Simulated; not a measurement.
# CdF2: further runs on the relaxed cell, part 3 of 3

Aim: for CdF2, repeat the electronic structure at other levels of theory.

DFT PBE, scalar-relativistic, plane waves, PAW. Steps at another level of theory say so in their titles or inputs.

**7. Eigenvalues a small step from each edge (PBE with spin-orbit coupling)**

The input, input.yaml:

```yaml
crystal:
  lattice:
    - [0.0, 2.7407380299, 2.7407380299]
    - [2.7407380299, 0.0, 2.7407380299]
    - [2.7407380299, 2.7407380299, 0.0]
  atoms:
    - { symbol: Cd, position: [0.0, 0.0, 0.0] }
    - { symbol: F, position: [0.25, 0.25, 0.25] }
    - { symbol: F, position: [0.75, 0.75, 0.75] }
basis:
  ecutwfc: 420
kpoints:
  mp_grid: { grid: [8, 8, 8] }
hamiltonian:
  xc: pbe
scf:
  occupations: { method: gaussian, width: 0.02 }
output:
  forces: false
  stress: false
  eigenvalues: true
  eigenstates:
    kpoints:
      - [0.25, -0.5, -0.25]
      - [0.25, -0.49127596, -0.24127596]
      - [0.25, -0.50872404, -0.25872404]
      - [0.25872404, -0.5, -0.24127596]
      - [0.24127596, -0.5, -0.25872404]
      - [0.25872404, -0.49127596, -0.25]
      - [0.24127596, -0.50872404, -0.25]
      - [0.256168828, -0.493831172, -0.237662344]
      - [0.243831172, -0.506168828, -0.262337656]
      - [0.256168828, -0.487662344, -0.243831172]
      - [0.243831172, -0.512337656, -0.256168828]
      - [0.262337656, -0.493831172, -0.243831172]
      - [0.237662344, -0.506168828, -0.256168828]
      - [0.260073654, -0.489926346, -0.239926346]
      - [0.239926346, -0.510073654, -0.260073654]
      - [0.0, 0.0, 0.0]
      - [0.0, 0.00872404, 0.00872404]
      - [0.0, -0.00872404, -0.00872404]
      - [0.00872404, 0.0, 0.00872404]
      - [-0.00872404, 0.0, -0.00872404]
      - [0.00872404, 0.00872404, 0.0]
      - [-0.00872404, -0.00872404, 0.0]
      - [0.006168828, 0.006168828, 0.012337656]
      - [-0.006168828, -0.006168828, -0.012337656]
      - [0.006168828, 0.012337656, 0.006168828]
      - [-0.006168828, -0.012337656, -0.006168828]
      - [0.012337656, 0.006168828, 0.006168828]
      - [-0.012337656, -0.006168828, -0.006168828]
      - [0.010073654, 0.010073654, 0.010073654]
      - [-0.010073654, -0.010073654, -0.010073654]
    e_range: [-4.411982, 4.411982]
magnetization:
  noncollinear: true
  spin_orbit: true
checkpoint:
  read: start.run
  write: ck
  compress: false
  write_wavefunctions: false
  write_every: 100000
```

Launch:

```bash
$ dft run input.yaml --threads 1 --pin off --max-ram 2560MiB --backend cpu --events-out ev --progress --plain --runs-dir out
```

Output:

```text
Warning: checkpoint.read: basis.xc_grid differs: saved 2, current 1 (points along each axis for each point of the dense box; where the key is left out runs that use forces, runs that use the stress, dielectric runs by a finite field, finite-displacement phonons, runs of phonons.displacement_patterns under a GGA or a meta-GGA, phonons by method: dfpt, dielectric runs by the response, runs on support functions, runs on PAW files under a meta-GGA or a hybrid on one, runs at kind: all_electron or under a hybrid on a GGA, runs under a text's formulas of a gradient, and runs on PAW files that evaluate rPW86 or Becke's exchange or LYP's correlation can take a finer level, which can go by the root key accuracy; a number is taken as typed: the saved number, typed, holds this deck to the state's level, where the deck is accepted there); the SCF iterates at this deck's level from the saved density; a trajectory continued from that state goes on on another energy surface; basis.xc_grid: 2, typed and accepted, keeps it on the saved one
Warning: RAYON_NUM_THREADS=1 ignored (pool sized by the plan → 1); use --threads N
Engine: dft, x86_64-unknown-linux-gnu
Pseudopotentials: kind: paw_fr
Pseudopotential: Cd, paw_fr, valence charge 20, recommended cutoff 420 eV (normal), Cd.paw#standard-fr
Pseudopotential: F, paw_fr, valence charge 7, recommended cutoff 420 eV (normal), F.paw#standard-fr
Functional definition: PBE
  parameter kappa = 0.804
  parameter beta = 0.06672455060314922
  exchange = pbe_x(kappa = kappa, mu = beta*pi^2/3)
  correlation = pbe_c(beta = beta)
non-collinear run that drives no moment, with spin-orbit: no starting moment large enough to seed its density (crystal.atoms[].spin), no starting occupations that ask for one, no magnetisation constraint and no magnetic field, so the semilocal B_xc is pinned to zero
Crystal: 3 atoms, lattice volume = 41.175 Å³
Basis set: ecut = 420 eV, 821 PW (Γ)
Bands: 42, of which v1, the nominal top of the filled ones, is band 34 counted from 1 (33 counted from 0)
Symmetry: 48 space group operations + 48 with time reversal
Magnetic group: BNS 225.117 (UNI 1619), of the structure as read, at distance tolerance 3.5e-5 Å
k-points: 29 of 512
Projection manifold: j_resolved (fully-relativistic pseudo-atomic orbitals)
Non-local potential: Cd, projectors of the file, l = 0: 3, l = 1: 4, l = 2: 4, l = 3: 2
Non-local potential: F, projectors of the file, l = 0: 2, l = 1: 4, l = 2: 2
PAW form: soft (Blöchl's): semilocal exchange-correlation on the pseudo side does not see the compensation charge
PAW one-centre angular grid: Cd, 590 points (default); XC on 64 Gauss nodes
PAW one-centre angular grid: F, 110 points (default); XC on 64 Gauss nodes
Initial density: read from a saved state, or passed on in memory by an earlier SCF of this step, an earlier step, the calling program or the single point that the run made first
Initial wavefunctions: pseudopotential atomic-orbital guess
Functional: x = pbe(κ = 0.804, μ = 0.2195149727645171), c = pbe(β = 0.06672455060314922)
iter 1 solved again at ethr=3.29e-7 eV; its pass at ethr=3.10e-3 eV (dr2=1.12e-4 eV) is discarded
SCF iter   1: F=—  HF=-9874.854584 eV  |F-HF|=—  |Δ(HF+E_count)|=         —  Δρ=6.69e-6  dr2=6.54e-9  dr2_m=0.00e0 (ungated)  ethr=3.29e-7  |M|=0.00e0 ∫|m|=0.00e0 μB  |m|>n=0.0e0 m-floor=0.0e0 τ_xc=0.0e0  β_m=0.30  ⟨swp⟩=2.9  Hψ=4426  notcnv=0
eigensolver tolerance schedule: the retry pair's looser diagonalisation over-reported the residual by 17080.80 of it (diagonalisation noise at an unbounded share of the residual, at the tolerance the schedule requests for it); recorded, not acted on — ethr = c·dr2/N_el stays at c = 1.0e-1
preconditioner: auto → none  [insulator: Δε(μ)=2.912 eV  Ē_g=16.153 eV  σ=0.020 eV  W_gap=1.00  n_scr=14 (ndim 8)  ℏωp=29.5 eV  f_vac=0.151  D(μ)=0.00/eV (n_scr^D=0)  ε∞_Penn≈4.3]
SCF iter   2: F=—  HF=-9874.854586 eV  |F-HF|=—  |Δ(HF+E_count)|=   1.97e-6  Δρ=4.41e-6  dr2=2.13e-9  dr2_m=0.00e0 (ungated)  ethr=1.92e-11  |M|=0.00e0 ∫|m|=0.00e0 μB  |m|>n=0.0e0 m-floor=0.0e0 τ_xc=0.0e0  β_m=0.47  ⟨swp⟩=4.4  Hψ=1761  notcnv=0
SCF iter   3: F=-9874.854586 eV  HF=-9874.854586 eV  |F-HF|=6.09e-10  |Δ(HF+E_count)|=   5.50e-9  Δρ=1.56e-6  dr2=2.97e-10  dr2_m=0.00e0 (ungated)  ethr=6.26e-12  |M|=0.00e0 ∫|m|=0.00e0 μB  |m|>n=0.0e0 m-floor=0.0e0 τ_xc=0.0e0  ⟨swp⟩=1.0  Hψ=1700  notcnv=0
SCF 1 converged in 3 iterations: F = -9874.854586 eV  dr2 = 2.97e-10
NSCF: frozen V_eff on 30 k-points
SCF converged after 3 iterations
Magnetization: |M| = 0.0000 μB,  M = (+0.0000, +0.0000, +0.0000) μB
Absolute magnetization: 0.0000 μB (∫|m|)
  site 0: m = (+0.0000, +0.0000, +0.0000) μB, |m| = 0.0000 μB  (R = 0.98 Å)
  site 1: m = (+0.0000, +0.0000, +0.0000) μB, |m| = 0.0000 μB  (R = 0.98 Å)
  site 2: m = (+0.0000, +0.0000, +0.0000) μB, |m| = 0.0000 μB  (R = 0.98 Å)
Free energy (F): -9874.854586 eV
Harris-Foulkes:  -9874.854586 eV  (|F-HF|=6.09e-10)
Internal energy: -9874.854586 eV  (E = F + TS)
E sigma→0 (E₀):  -9874.854586 eV
Fermi energy:    7.143519 eV
--- Per-component energies (eV) ---
  E_band       = -506.150271
  E_kinetic    = 917.172020
  E_local      = -4337.299503  (includes V_loc(G=0)·N_el)
  E_nonlocal   = 182.073374
  E_hartree    = 1916.421543
  E_xc         = -334.871015
  E_vxc        = -424.184427  (∫ρ·V_xc dr)
  E_paw        = -4489.195398  (= ΣΔE_a)
  E_vpaw       = -676.759001  (= ΣTr[D̂ρ^β])
  E_aug_tail   = 0.004080  (compensation charges beyond the density's cutoff)
  E_ewald      = -3729.159686
  E_smearing   = -0.000000  (= −TS)
  E_closure    = 0.000000  (closes the sum)
  Σ components = -9874.854586   (vs F -9874.854586, Δ=0.00e0)
--- Band table (eV; the first three rows and the last of 29) ---
  k-point 0: bands = ["-92.7892", "-92.7892", "-57.9304", "-57.9304", "-52.1253", "-52.1253", "-52.1253", "-52.1253", "-14.8437", "-14.8437", "-13.8805", "-13.8805", "0.0428", "0.0428", "0.0428", "0.0428", "0.3928", "0.3928", "1.2661", "1.2661", "1.2661", "1.2661", "4.7756", "4.7756", "4.8566", "4.8566", "4.8566", "4.8566", "5.1042", "5.1042", "5.1042", "5.1042", "5.1964", "5.1964", "8.5994", "8.5994", "17.7272", "17.7272", "18.3143", "18.3143", "18.3143", "18.3143"]
  k-point 1: bands = ["-92.7892", "-92.7892", "-57.9305", "-57.9305", "-52.1255", "-52.1255", "-52.1253", "-52.1253", "-14.8003", "-14.8003", "-13.9183", "-13.9183", "0.0788", "0.0788", "0.1501", "0.1501", "0.4811", "0.4811", "1.2497", "1.2497", "1.2706", "1.2706", "4.3578", "4.3578", "4.6906", "4.6906", "4.7399", "4.7399", "5.0531", "5.0531", "5.1330", "5.1330", "5.2066", "5.2066", "9.1572", "9.1572", "17.3447", "17.3447", "18.1983", "18.1983", "18.5262", "18.5262"]
  k-point 2: bands = ["-92.7892", "-92.7892", "-57.9306", "-57.9306", "-52.1260", "-52.1260", "-52.1254", "-52.1254", "-14.6820", "-14.6820", "-14.0214", "-14.0214", "0.1558", "0.1558", "0.3925", "0.3925", "0.7113", "0.7113", "1.2604", "1.2604", "1.3072", "1.3072", "3.6762", "3.6762", "4.4137", "4.4137", "4.4722", "4.4722", "4.6023", "4.6023", "5.1742", "5.1742", "5.2532", "5.2532", "10.4020", "10.4020", "16.2441", "16.2441", "18.6620", "18.6620", "19.0715", "19.0715"]
  k-point 28: bands = ["-92.7892", "-92.7892", "-57.9311", "-57.9311", "-52.1267", "-52.1267", "-52.1263", "-52.1263", "-14.3220", "-14.3220", "-14.3189", "-14.3189", "0.5279", "0.5279", "0.7319", "0.7319", "1.1144", "1.1144", "1.3204", "1.3204", "1.3667", "1.3667", "2.3861", "2.3861", "3.2258", "3.2258", "4.2636", "4.2636", "4.2692", "4.2692", "5.1806", "5.1806", "5.6874", "5.6874", "13.3443", "13.3443", "16.8263", "16.8263", "17.0584", "17.0584", "17.1455", "17.1455"]
```

It took 14 s on 1 thread of AMD EPYC 7R13 (Zen 3), shared host; peak memory 0.44 GiB.

The search puts the valence top at k = (0.250, -0.500, -0.250) and the conduction bottom at (0.000, 0.000, 0.000), 2.91 eV apart.

Effective masses from the curvature, by central differences over 0.02 1/Å, in electron masses along Cartesian directions (n/a: flat, of the wrong sign, or not an extremum):

```csv
carrier,band,x,y,z,[110],[101],[011],[111]
hole,34 spinor,2.10,7.58,2.10,3.29,2.10,3.29,2.76
hole,33 spinor,2.10,7.58,2.10,3.29,2.10,3.29,2.76
electron,35 spinor,0.38,0.38,0.38,0.38,0.38,0.38,0.38
electron,36 spinor,0.38,0.38,0.38,0.38,0.38,0.38,0.38
```

**8. The levels side by side**

```csv
level,gap (eV),pressure (GPa),CPU time,against the first
PBE,2.92,0.0,18 s,× 1
r2SCAN,3.60,-5.1,24 s,× 1.3
PBE with spin-orbit coupling,2.91,0.0,19 s,× 1
```

All at the geometry relaxed with the first. The spin-orbit run may use another mesh or path, so its gap and time are not quite like for like.

**9. What came out**

This closing draws on all 3 parts.

```
                                                                    quantity                                           value
                                                                gap (r2SCAN)                   3.60 eV, indirect on the path
                                                      Bader charges (r2SCAN)                             Cd +1.54, F -0.77 e
                                                  gap over the zone (r2SCAN)                               3.60 eV, indirect
                      valence top, conduction bottom (fractional k) (r2SCAN)  (0.250, -0.500, -0.250), (0.000, 0.000, 0.000)
                                                        hole masses (r2SCAN)    2.04 to 7.16 m0 along the directions sampled
                                                    electron masses (r2SCAN)    0.41 to 0.41 m0 along the directions sampled
                                          gap (PBE with spin-orbit coupling)                   2.91 eV, indirect on the path
                            gap over the zone (PBE with spin-orbit coupling)                               2.91 eV, indirect
valence top, conduction bottom (fractional k) (PBE with spin-orbit coupling)  (0.250, -0.500, -0.250), (0.000, 0.000, 0.000)
                                  hole masses (PBE with spin-orbit coupling)    2.10 to 7.58 m0 along the directions sampled
                              electron masses (PBE with spin-orbit coupling)    0.38 to 0.38 m0 along the directions sampled
```

In words: The gap runs from 2.91 eV with PBE with spin-orbit coupling to 3.60 eV with r2SCAN. Spin-orbit coupling moves it by -0.00 eV. At this fixed cell r2SCAN gives -5.1 GPa, so it would relax to a smaller volume.
